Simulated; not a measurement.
# MgAl2C2: a jump into a vacancy on the C sites, part 2 of 4

The task, for MgAl2C2: find the energy that an atom of C needs to jump into a neighbouring vacancy.

DFT PBE, scalar-relativistic, plane waves, PAW. Earlier steps stand in the parts before.

### 5 Relaxing the state after the jump

Contents of input.yaml:

```yaml
crystal:
  lattice:
    - [-1.6957551166, 2.9371340191, -5.8247316072]
    - [-1.6957551166, 2.9371340191, 5.8247316072]
    - [6.7830204664, 1.0e-10, 0.0]
  atoms:
    - { symbol: Mg, position: [0.0, 0.0, 0.5] }
    - { symbol: Mg, position: [0.5, 0.5, 0.5] }
    - { symbol: Mg, position: [0.0, 0.0, 0.0] }
    - { symbol: Mg, position: [0.5, 0.5, 0.0] }
    - { symbol: Al, position: [0.1582810834, 0.5083855833, 0.1666666667] }
    - { symbol: Al, position: [0.6582810834, 0.0083855833, 0.1666666667] }
    - { symbol: Al, position: [0.1582810834, 0.5083855833, 0.6666666667] }
    - { symbol: Al, position: [0.6582810834, 0.0083855833, 0.6666666667] }
    - { symbol: Al, position: [0.8417189166, 0.4916144167, 0.3333333333] }
    - { symbol: Al, position: [0.3417189166, 0.9916144167, 0.3333333333] }
    - { symbol: Al, position: [0.8417189166, 0.4916144167, 0.8333333333] }
    - { symbol: Al, position: [0.3417189166, 0.9916144167, 0.8333333333] }
    - { symbol: C, position: [0.4684249702, 0.1982416965, 0.1666666667] }
    - { symbol: C, position: [0.9684249702, 0.6982416965, 0.6666666667] }
    - { symbol: C, position: [0.4684249702, 0.1982416965, 0.6666666667] }
    - { symbol: C, position: [-0.0315750298, 0.6982416965, 0.1666666667] }
    - { symbol: C, position: [0.5315750298, 0.8017583035, 0.3333333333] }
    - { symbol: C, position: [0.0315750298, 0.3017583035, 0.8333333333] }
    - { symbol: C, position: [0.5315750298, 0.8017583035, 0.8333333333] }
basis:
  ecutwfc: 420
kpoints:
  mp_grid: { grid: [4, 4, 4] }
hamiltonian:
  xc: pbe
scf:
  occupations: { method: gaussian, width: 0.05 }
output:
  forces: true
  stress: true
  eigenvalues: true
relax:
  adjacent_minimum: "off"
  f_tol: 0.02
  max_steps: 50
```

Run with:

```sh
dft run input.yaml --threads 4 --pin off --max-ram 9216MiB --backend cpu --events-out ev --progress --plain --runs-dir out
```

Output:

```text
Warning: output.stress: scf.convergence.dr2_threshold = 1e-7 eV (the SCF's general default) is looser than the 1.9e-9 eV advised for a printed stress (1e-10 eV for each atom of the cell: 19). What an SCF threshold leaves in a stress goes as its square root, and in the free energy as the threshold itself, and one threshold admits the most on a small cell: of the crystals measured, under no hybrid functional and no lock of the moments, on runs that ended without the residual-converged pass, on stresses that held no estimate of that error, the worst erred by over 100 MPa in a component at 1e-7 eV an atom and by under 5 at 1e-10. Every solve of this run answers to scf.convergence.dr2_threshold, and the tensor of one is reported: a single SCF on the reported geometry and on this run's grids (its basis.xc_grid and basis.ecutrho_ratio typed), with scf.convergence.dr2_threshold at 1.9e-9 eV or tighter, prints it and tightens no other solve. Else set scf.convergence.dr2_threshold to 1.9e-9 eV or tighter. The threshold is an SCF's pass mark: one that does not reach it within its budget of iterations ends unconverged, or closes short of it on a stop that the run arms, and scf.convergence.dr2_threshold's page says what that costs each kind of run
Warning: RAYON_NUM_THREADS=4 ignored (pool sized by the plan → 4); use --threads N
Engine: dft, aarch64-unknown-linux-gnu
Pseudopotentials: kind: paw
Pseudopotential: Mg, paw, valence charge 10, recommended cutoff 420 eV (normal), Mg.paw
Pseudopotential: Al, paw, valence charge 3, recommended cutoff 420 eV (normal), Al.paw
Pseudopotential: C, paw, valence charge 4, recommended cutoff 420 eV (normal), C.paw
Functional definition: PBE
  parameter kappa = 0.804
  parameter beta = 0.06672455060314922
  exchange = pbe_x(kappa = kappa, mu = beta*pi^2/3)
  correlation = pbe_c(beta = beta)
Crystal: 19 atoms, lattice volume = 232.088 Å³
Basis set: ecut = 420 eV, 4551 PW (Γ), exchange–correlation on 96×96×96 points (8 copies of the dense FFT grid, shifted against one another)
Bands: 65, of which v1, the nominal top of the filled ones, is band 46 counted from 1 (45 counted from 0)
Symmetry: 2 space group operations
Space group: Cm (ITA 8), of the structure as read, at distance tolerance 6.1e-5 Å
k-points: 24 of 64 (time reversal used)
Non-local potential: Mg, projectors of the file, l = 0: 3, l = 1: 2, l = 2: 1
Non-local potential: Al, projectors of the file, l = 0: 2, l = 1: 2, l = 2: 1
Non-local potential: C, projectors of the file, l = 0: 2, l = 1: 2, l = 2: 1
PAW form: soft (Blöchl's): semilocal exchange-correlation on the pseudo side does not see the compensation charge
PAW one-centre angular grid: Mg, 110 points (default); XC on 64 Gauss nodes
PAW one-centre angular grid: Al, 110 points (default); XC on 64 Gauss nodes
PAW one-centre angular grid: C, 110 points (default); XC on 64 Gauss nodes
Initial density: superposition of atomic densities (neutral atoms: chi_scale 0, normalization atom), corrected by the library's trained network
Initial wavefunctions: pseudopotential atomic-orbital guess
Functional: x = pbe(κ = 0.804, μ = 0.2195149727645171), c = pbe(β = 0.06672455060314922)
SCF iter   1: F=—  HF=-13750.379449 eV  |F-HF|=—  |Δ(HF+E_count)|=         —  Δρ=5.50e-3  dr2=1.53e-1  ethr=1.77e-3  ⟨swp⟩=6.2  Hψ=6955  notcnv=0  defer=129
preconditioner: auto → Kerker (q_TF=auto, 2.338 Å⁻¹)  [metal: Δε(μ)=0.038 eV  Ē_g=9.667 eV  σ=0.050 eV  W_gap=0.40  n_scr=46 (ndim 8)  ℏωp=18.9 eV  f_vac=0.000  D(μ)=2.94/eV (n_scr^D=12)]
SCF iter   2: F=—  HF=-13750.353436 eV  |F-HF|=—  |Δ(HF+E_count)|=   2.60e-2  Δρ=3.12e-3  dr2=5.74e-2  ethr=1.67e-4  ⟨swp⟩=1.1  Hψ=1802  notcnv=0  defer=222
SCF iter   3: F=—  HF=-13750.340041 eV  |F-HF|=—  |Δ(HF+E_count)|=   1.34e-2  Δρ=9.46e-4  dr2=6.80e-3  ethr=6.24e-5  ⟨swp⟩=2.1  Hψ=1660  notcnv=0  defer=222
SCF iter   4: F=—  HF=-13750.337852 eV  |F-HF|=—  |Δ(HF+E_count)|=   2.19e-3  Δρ=2.68e-4  dr2=5.03e-4  ethr=7.39e-6  ⟨swp⟩=2.1  Hψ=1808  notcnv=0  defer=230
SCF iter   5: F=—  HF=-13750.337740 eV  |F-HF|=—  |Δ(HF+E_count)|=   1.12e-4  Δρ=1.39e-4  dr2=7.00e-5  ethr=5.47e-7  ⟨swp⟩=2.0  Hψ=1872  notcnv=0  defer=266
SCF iter   6: F=-13750.337716 eV  HF=-13750.337720 eV  |F-HF|=4.22e-6  |Δ(HF+E_count)|=   1.97e-5  Δρ=3.37e-5  dr2=6.39e-6  ethr=1.09e-8  ⟨swp⟩=10.7  Hψ=8225  notcnv=0
SCF 1 converged in 6 iterations: F = -13750.337716 eV  dr2 = 6.39e-6
relax step   1: F+E_penalty+E_count = -13750.33771575 eV  Δ(F+E_penalty+E_count) = +0.000e0 eV  max|allowed force component| = 4.908e-1 eV/Å  Δτ_max = 0.0000 Å  (6 SCF iters, dr2 threshold 1.00e-5 eV, accepted)
Initial density: handed on by an earlier stage of this run
Initial wavefunctions: those handed on with the density
iter 1 solved again at ethr=3.26e-5 eV; its pass at ethr=3.10e-3 eV (dr2=3.00e-2 eV) is discarded
SCF iter   1: F=—  HF=-13750.412012 eV  |F-HF|=—  |Δ(HF+E_count)|=         —  Δρ=2.94e-3  dr2=2.98e-2  ethr=3.26e-5  ⟨swp⟩=1.9  Hψ=4734  notcnv=0  defer=313
preconditioner: auto → Kerker (q_TF=auto, 2.338 Å⁻¹)  [metal: Δε(μ)=0.046 eV  Ē_g=9.703 eV  σ=0.050 eV  W_gap=0.48  n_scr=46 (ndim 8)  ℏωp=18.9 eV  f_vac=0.000  D(μ)=3.27/eV (n_scr^D=16)]
SCF iter   2: F=—  HF=-13750.407447 eV  |F-HF|=—  |Δ(HF+E_count)|=   4.56e-3  Δρ=1.63e-3  dr2=1.11e-2  ethr=3.24e-5  ⟨swp⟩=1.0  Hψ=1247  notcnv=0  defer=313
SCF iter   3: F=—  HF=-13750.404626 eV  |F-HF|=—  |Δ(HF+E_count)|=   2.82e-3  Δρ=2.85e-4  dr2=6.09e-4  ethr=1.21e-5  ⟨swp⟩=2.0  Hψ=1750  notcnv=0  defer=313
SCF iter   4: F=—  HF=-13750.404477 eV  |F-HF|=—  |Δ(HF+E_count)|=   1.49e-4  Δρ=1.20e-4  dr2=7.63e-5  ethr=6.62e-7  ⟨swp⟩=2.0  Hψ=1768  notcnv=0  defer=313
SCF iter   5: F=-13750.404456 eV  HF=-13750.404459 eV  |F-HF|=2.49e-6  |Δ(HF+E_count)|=   1.76e-5  Δρ=2.73e-5  dr2=4.23e-6  ethr=1.64e-8  ⟨swp⟩=11.4  Hψ=7550  notcnv=0
SCF 2 converged in 5 iterations: F = -13750.404456 eV  dr2 = 4.23e-6
relax step   2: F+E_penalty+E_count = -13750.40445643 eV  Δ(F+E_penalty+E_count) = -6.674e-2 eV  max|allowed force component| = 3.437e-1 eV/Å  Δτ_max = 0.0540 Å  (5 SCF iters, dr2 threshold 1.51e-5 eV, accepted)
SCF iter   1: F=—  HF=-13750.462959 eV  |F-HF|=—  |Δ(HF+E_count)|=         —  Δρ=3.68e-3  dr2=5.45e-2  ethr=4.30e-4  ⟨swp⟩=4.0  Hψ=3337  notcnv=0  defer=312
preconditioner: auto → Kerker (q_TF=auto, 2.338 Å⁻¹)  [metal: Δε(μ)=0.035 eV  Ē_g=9.679 eV  σ=0.050 eV  W_gap=0.35  n_scr=46 (ndim 8)  ℏωp=18.9 eV  f_vac=0.000  D(μ)=3.25/eV (n_scr^D=16)]
SCF iter   2: F=—  HF=-13750.452690 eV  |F-HF|=—  |Δ(HF+E_count)|=   1.03e-2  Δρ=1.95e-3  dr2=1.87e-2  ethr=5.93e-5  ⟨swp⟩=1.0  Hψ=1800  notcnv=0  defer=312
SCF iter   3: F=—  HF=-13750.448014 eV  |F-HF|=—  |Δ(HF+E_count)|=   4.68e-3  Δρ=3.56e-4  dr2=9.37e-4  ethr=2.03e-5  ⟨swp⟩=2.0  Hψ=1780  notcnv=0  defer=312
SCF iter   4: F=—  HF=-13750.447550 eV  |F-HF|=—  |Δ(HF+E_count)|=   4.63e-4  Δρ=1.31e-4  dr2=1.44e-4  ethr=1.02e-6  ⟨swp⟩=2.0  Hψ=1758  notcnv=0  defer=312
SCF iter   5: F=—  HF=-13750.447509 eV  |F-HF|=—  |Δ(HF+E_count)|=   4.12e-5  Δρ=4.71e-5  dr2=1.14e-5  ethr=1.57e-7  ⟨swp⟩=2.0  Hψ=1749  notcnv=0  defer=312
SCF iter   6: F=-13750.447505 eV  HF=-13750.447506 eV  |F-HF|=1.12e-6  |Δ(HF+E_count)|=   2.62e-6  Δρ=1.78e-5  dr2=1.55e-6  ethr=8.03e-9  ⟨swp⟩=11.9  Hψ=7562  notcnv=0
SCF 3 converged in 6 iterations: F = -13750.447505 eV  dr2 = 1.55e-6
relax step   3: F+E_penalty+E_count = -13750.44750526 eV  Δ(F+E_penalty+E_count) = -4.305e-2 eV  max|allowed force component| = 1.978e-1 eV/Å  Δτ_max = 0.0563 Å  (6 SCF iters, dr2 threshold 7.38e-6 eV, accepted)
SCF iter   1: F=—  HF=-13750.460315 eV  |F-HF|=—  |Δ(HF+E_count)|=         —  Δρ=1.42e-3  dr2=5.67e-3  ethr=1.11e-4  ⟨swp⟩=3.0  Hψ=2986  notcnv=0  defer=311
preconditioner: auto → Kerker (q_TF=auto, 2.338 Å⁻¹)  [metal: Δε(μ)=0.050 eV  Ē_g=9.677 eV  σ=0.050 eV  W_gap=0.47  n_scr=46 (ndim 8)  ℏωp=18.9 eV  f_vac=0.000  D(μ)=3.07/eV (n_scr^D=16)]
SCF iter   2: F=—  HF=-13750.459225 eV  |F-HF|=—  |Δ(HF+E_count)|=   1.09e-3  Δρ=7.87e-4  dr2=1.97e-3  ethr=6.16e-6  ⟨swp⟩=1.0  Hψ=1800  notcnv=0  defer=311
SCF iter   3: F=—  HF=-13750.458769 eV  |F-HF|=—  |Δ(HF+E_count)|=   4.56e-4  Δρ=1.31e-4  dr2=9.65e-5  ethr=2.14e-6  ⟨swp⟩=2.0  Hψ=2257  notcnv=0  defer=311
SCF iter   4: F=—  HF=-13750.458746 eV  |F-HF|=—  |Δ(HF+E_count)|=   2.22e-5  Δρ=5.38e-5  dr2=1.58e-5  ethr=1.41e-8  ⟨swp⟩=11.7  Hψ=7972  notcnv=0
SCF iter   5: F=-13750.458742 eV  HF=-13750.458742 eV  |F-HF|=6.73e-7  |Δ(HF+E_count)|=   4.16e-6  Δρ=1.38e-5  dr2=1.10e-6  ethr=1.41e-8  ⟨swp⟩=5.8  Hψ=5297  notcnv=0
SCF 4 converged in 5 iterations: F = -13750.458742 eV  dr2 = 1.10e-6
relax step   4: F+E_penalty+E_count = -13750.45874156 eV  Δ(F+E_penalty+E_count) = -1.124e-2 eV  max|allowed force component| = 7.852e-2 eV/Å  Δτ_max = 0.0261 Å  (5 SCF iters, dr2 threshold 1.30e-5 eV, accepted)
SCF iter   1: F=—  HF=-13750.462301 eV  |F-HF|=—  |Δ(HF+E_count)|=         —  Δρ=1.15e-3  dr2=4.37e-3  ethr=4.40e-5  ⟨swp⟩=3.0  Hψ=2995  notcnv=0  defer=311
preconditioner: auto → Kerker (q_TF=auto, 2.338 Å⁻¹)  [metal: Δε(μ)=0.042 eV  Ē_g=9.677 eV  σ=0.050 eV  W_gap=0.43  n_scr=46 (ndim 8)  ℏωp=18.9 eV  f_vac=0.000  D(μ)=3.27/eV (n_scr^D=16)]
SCF iter   2: F=—  HF=-13750.461687 eV  |F-HF|=—  |Δ(HF+E_count)|=   6.14e-4  Δρ=6.64e-4  dr2=1.69e-3  ethr=4.75e-6  ⟨swp⟩=1.0  Hψ=1800  notcnv=0  defer=311
SCF iter   3: F=—  HF=-13750.461281 eV  |F-HF|=—  |Δ(HF+E_count)|=   4.06e-4  Δρ=9.76e-5  dr2=4.82e-5  ethr=1.84e-6  ⟨swp⟩=2.0  Hψ=2258  notcnv=0  defer=311
SCF iter   4: F=—  HF=-13750.461081 eV  |F-HF|=—  |Δ(HF+E_count)|=   2.00e-4  Δρ=4.50e-5  dr2=7.68e-6  ethr=5.24e-8  ⟨swp⟩=2.0  Hψ=1708  notcnv=0  defer=311
SCF iter   5: F=-13750.461080 eV  HF=-13750.461080 eV  |F-HF|=1.73e-7  |Δ(HF+E_count)|=   1.29e-6  Δρ=9.60e-6  dr2=4.11e-7  ethr=1.06e-9  ⟨swp⟩=10.3  Hψ=7488  notcnv=0
SCF 5 converged in 5 iterations: F = -13750.461080 eV  dr2 = 4.11e-7
relax step   5: F+E_penalty+E_count = -13750.46107981 eV  Δ(F+E_penalty+E_count) = -2.338e-3 eV  max|allowed force component| = 3.117e-2 eV/Å  Δτ_max = 0.0262 Å  (5 SCF iters, dr2 threshold 9.72e-7 eV, accepted)
SCF iter   1: F=—  HF=-13750.461942 eV  |F-HF|=—  |Δ(HF+E_count)|=         —  Δρ=4.72e-4  dr2=6.43e-4  ethr=5.99e-6  ⟨swp⟩=2.0  Hψ=2856  notcnv=0  defer=311
preconditioner: auto → Kerker (q_TF=auto, 2.338 Å⁻¹)  [metal: Δε(μ)=0.047 eV  Ē_g=9.673 eV  σ=0.050 eV  W_gap=0.47  n_scr=46 (ndim 8)  ℏωp=18.9 eV  f_vac=0.000  D(μ)=3.20/eV (n_scr^D=16)]
SCF iter   2: F=—  HF=-13750.461828 eV  |F-HF|=—  |Δ(HF+E_count)|=   1.14e-4  Δρ=2.72e-4  dr2=2.44e-4  ethr=6.98e-7  ⟨swp⟩=1.0  Hψ=1800  notcnv=0  defer=311
SCF iter   3: F=—  HF=-13750.461757 eV  |F-HF|=—  |Δ(HF+E_count)|=   7.09e-5  Δρ=4.13e-5  dr2=6.85e-6  ethr=2.65e-7  ⟨swp⟩=2.0  Hψ=2209  notcnv=0  defer=311
SCF iter   4: F=—  HF=-13750.461564 eV  |F-HF|=—  |Δ(HF+E_count)|=   1.93e-4  Δρ=1.67e-5  dr2=1.08e-6  ethr=7.45e-9  ⟨swp⟩=2.0  Hψ=1807  notcnv=0  defer=311
SCF iter   5: F=-13750.461564 eV  HF=-13750.461564 eV  |F-HF|=5.93e-8  |Δ(HF+E_count)|=   1.77e-7  Δρ=4.25e-6  dr2=9.85e-8  ethr=1.09e-10  ⟨swp⟩=9.5  Hψ=7271  notcnv=0
SCF 6 converged in 5 iterations: F = -13750.461564 eV  dr2 = 9.85e-8
relax step   6: F+E_penalty+E_count = -13750.46156381 eV  Δ(F+E_penalty+E_count) = -4.840e-4 eV  max|allowed force component| = 1.661e-2 eV/Å  Δτ_max = 0.0084 Å  (5 SCF iters, accepted)
SCF converged after 5 iterations
Free energy (F): -13750.461564 eV
Harris-Foulkes:  -13750.461564 eV  (|F-HF|=5.93e-8)
Internal energy: -13750.457568 eV  (E = F + TS)
E sigma→0 (E₀):  -13750.459566 eV
Entropy (-TS):   -0.003996 eV (-0.210 meV/atom)
Fermi energy:    9.473929 eV
--- Per-component energies (eV) ---
  E_band       = -1147.691244
  E_kinetic    = 1123.410778
  E_local      = -7486.895169  (includes V_loc(G=0)·N_el)
  E_nonlocal   = 648.087490
  E_hartree    = 2781.782907
  E_xc         = -779.933769
  E_vxc        = -811.068639  (∫ρ·V_xc dr)
  E_paw        = -5601.480761  (= ΣΔE_a)
  E_vpaw       = -184.789507  (= ΣTr[D̂ρ^β])
  E_aug_tail   = 0.000011  (compensation charges beyond the density's cutoff)
  E_ewald      = -4435.429054
  E_smearing   = -0.003996  (= −TS)
  E_closure    = 0.000000  (closes the sum)
  Σ components = -13750.461564   (vs F -13750.461564, Δ=0.00e0)
--- Forces (eV/Å), atoms counted from 1 ---
  atom   1  Mg     0.00013611    -0.00591170     0.00501076
  atom   2  Mg    -0.00505163     0.00307372     0.00501076
  atom   3  Mg     0.00340400     0.00196530    -0.00137987
  atom   4  Mg     0.00418993     0.00241906    -0.00254526
  atom   5  Al    -0.00179528     0.00012733    -0.00013024
  atom   6  Al    -0.00078737    -0.00161842    -0.00013024
  atom   7  Al    -0.00604611    -0.00349072     0.00297992
  atom   8  Al    -0.01066610    -0.00615808    -0.01660680
  atom   9  Al    -0.00123149    -0.00071100     0.00341789
  atom  10  Al    -0.01431007    -0.00826192    -0.00959288
  atom  11  Al     0.00019306     0.00674518    -0.00047115
  atom  12  Al     0.00593803    -0.00320540    -0.00047115
  atom  13  C     -0.00070962     0.00256175     0.00889302
  atom  14  C      0.00017635     0.00010181     0.00310004
  atom  15  C      0.00188140     0.00108623    -0.01103352
  atom  16  C      0.00186373    -0.00189542     0.00889302
  atom  17  C      0.01216672     0.00702446    -0.00389697
  atom  18  C      0.00744104    -0.00059243     0.00452228
  atom  19  C      0.00320746     0.00674034     0.00452228
  max |Σ_I F_I| component: 9.19e-5 eV/Å
--- Stress (GPa, compression-positive) ---
       -0.653251      -0.151544      -0.261781
       -0.151544      -0.478263      -0.151139
       -0.261785      -0.151142       2.782262
  P = ⅓ Tr σ = 0.5502 GPa (5.502 kbar)
--- Band table (eV; the first three rows and the last of 24) ---
  k-point 0: bands = ["-67.0701", "-67.0276", "-67.0271", "-66.9044", "-33.8283", "-33.8257", "-33.8241", "-33.7949", "-33.7901", "-33.7821", "-33.7790", "-33.7778", "-33.7749", "-33.6695", "-33.6568", "-33.6551", "-4.8572", "-2.6010", "-2.4981", "-2.4128", "-2.0894", "-1.8243", "-1.7395", "1.6273", "1.7790", "1.8656", "2.0136", "2.1713", "2.5413", "3.2306", "4.2640", "4.7612", "5.6888", "5.9700", "6.0663", "6.1181", "6.2923", "6.6046", "6.6508", "6.7871", "6.9349", "7.0485", "7.5261", "7.6074", "7.6461", "9.6058", "9.9251", "10.3488", "10.4631", "11.0461", "11.0656", "11.7061", "11.9482", "12.1030", "12.3095", "12.3375", "12.6144", "12.9079", "12.9688", "13.4338", "14.8312", "14.8617", "14.8967", "14.9314", "15.4611"]
  k-point 1: bands = ["-67.0701", "-67.0276", "-67.0271", "-66.9044", "-33.8282", "-33.8256", "-33.8239", "-33.7948", "-33.7901", "-33.7821", "-33.7790", "-33.7780", "-33.7750", "-33.6695", "-33.6569", "-33.6551", "-4.6567", "-3.1555", "-2.4886", "-2.4638", "-2.1299", "-1.8041", "-1.6596", "1.9001", "2.0654", "2.0711", "2.2292", "2.5655", "2.9175", "3.3731", "3.9369", "4.9189", "5.0023", "5.3154", "5.7271", "5.8835", "6.0061", "6.4019", "6.4650", "6.7873", "6.8638", "7.0339", "7.1228", "7.5846", "7.7654", "9.4636", "10.2748", "10.4572", "10.8011", "11.0174", "11.0382", "12.0058", "12.0298", "12.3312", "12.8519", "13.0639", "13.2714", "13.5581", "13.7420", "13.8733", "13.8991", "14.7265", "14.8709", "15.1102", "15.3509"]
  k-point 2: bands = ["-67.0701", "-67.0276", "-67.0271", "-66.9044", "-33.8281", "-33.8255", "-33.8237", "-33.7948", "-33.7901", "-33.7821", "-33.7790", "-33.7783", "-33.7751", "-33.6696", "-33.6570", "-33.6552", "-4.2186", "-3.8595", "-2.5536", "-2.4086", "-2.0054", "-1.8470", "-1.7946", "1.8762", "2.5489", "2.5735", "2.6090", "3.0603", "3.4245", "3.6714", "4.1106", "4.1157", "4.2619", "4.6846", "5.0083", "5.2398", "6.1804", "6.2287", "6.3131", "6.6473", "6.8407", "7.1703", "7.4219", "7.5360", "7.6838", "8.6399", "10.3835", "10.7193", "11.5400", "11.5426", "11.7631", "11.7944", "11.8716", "12.3945", "12.8310", "13.5955", "13.7626", "13.8039", "13.9885", "14.1196", "14.5802", "14.7218", "15.0114", "15.0989", "15.3051"]
  k-point 23: bands = ["-67.0701", "-67.0276", "-67.0271", "-66.9044", "-33.8281", "-33.8255", "-33.8237", "-33.7948", "-33.7901", "-33.7821", "-33.7790", "-33.7783", "-33.7751", "-33.6696", "-33.6570", "-33.6552", "-3.9033", "-3.5980", "-2.7806", "-2.7745", "-2.6567", "-2.0027", "-1.5377", "1.7475", "2.9703", "2.9876", "3.3098", "3.6522", "3.7808", "4.0894", "4.1824", "4.3857", "4.4795", "4.6340", "4.8466", "5.4482", "5.5926", "5.6396", "6.1160", "6.3916", "6.4314", "6.6328", "6.7145", "7.2177", "7.2971", "8.6691", "8.9781", "10.2751", "11.3942", "11.6022", "11.9403", "12.0560", "12.6606", "12.8369", "13.2962", "13.3738", "13.6074", "13.7165", "13.7255", "14.2736", "14.6689", "14.8463", "15.1333", "15.4201", "15.4865"]
--- Relaxed structure (6 steps of the walk, 6 accepted, 0 SCFs on fresh bases) ---
  F+E_penalty+E_count = -13750.46156381 eV   max|allowed force component| = 1.661e-2 eV/Å
  atoms:
    - { symbol: Mg, position: [0.004002922526508022, -0.004017884265875776, 0.5102625877057064] }
    - { symbol: Mg, position: [0.5142804719715821, 0.5062596651791984, 0.5102625877057063] }
    - { symbol: Mg, position: [-0.0038784675315416215, -0.010508549858986626, -0.014387017390528252] }
    - { symbol: Mg, position: [0.4900143443529019, 0.5043384276620537, -0.0056472279850443285] }
    - { symbol: Al, position: [0.153059256323817, 0.4994812280899068, 0.17643316596748515] }
    - { symbol: Al, position: [0.6769519378775785, 0.023373909643668145, 0.17643316596748515] }
    - { symbol: Al, position: [0.1479950040586273, 0.5016863518345479, 0.6496813558931753] }
    - { symbol: Al, position: [0.6565250121677899, 0.007461025768325857, 0.6639860379361159] }
    - { symbol: Al, position: [0.8309618695460783, 0.4966184223696095, 0.3275802919156878] }
    - { symbol: Al, position: [0.33975643076484496, 0.9920561099158659, 0.3318125406807112] }
    - { symbol: Al, position: [0.8447830197790072, 0.48837229994128317, 0.8369390204508707] }
    - { symbol: Al, position: [0.3485667205095873, 0.9921560006718633, 0.8369390204508705] }
    - { symbol: C, position: [0.4648047030284363, 0.1992735938646482, 0.1670584122913242] }
    - { symbol: C, position: [0.9682978402402446, 0.6993703397992542, 0.667668180039499] }
    - { symbol: C, position: [0.4696456547963398, 0.19750604433362848, 0.6671516991299682] }
    - { symbol: C, position: [-0.03221518157332404, 0.702253709262888, 0.1670584122913242] }
    - { symbol: C, position: [0.5327230227614873, 0.8004198795607304, 0.33314290232221766] }
    - { symbol: C, position: [0.030999428473962726, 0.30099478553764036, 0.8321457656637122] }
    - { symbol: C, position: [0.5311509801260719, 0.8011463371897496, 0.8321457656637123] }
```

Run time: 52 s. Hardware: 4 threads of Arm Neoverse V1, shared host; peak memory 0.82 GiB.

Step by step:

```csv
step,E - E(step 1) (eV/cell),largest force component (eV/Å)
1,0.0000,0.4908
2,-0.0667,0.3437
3,-0.1098,0.1978
4,-0.1210,0.0785
5,-0.1234,0.0312
6,-0.1238,0.0166
```

Step 1 is the start.

[end of part 2 of 4]
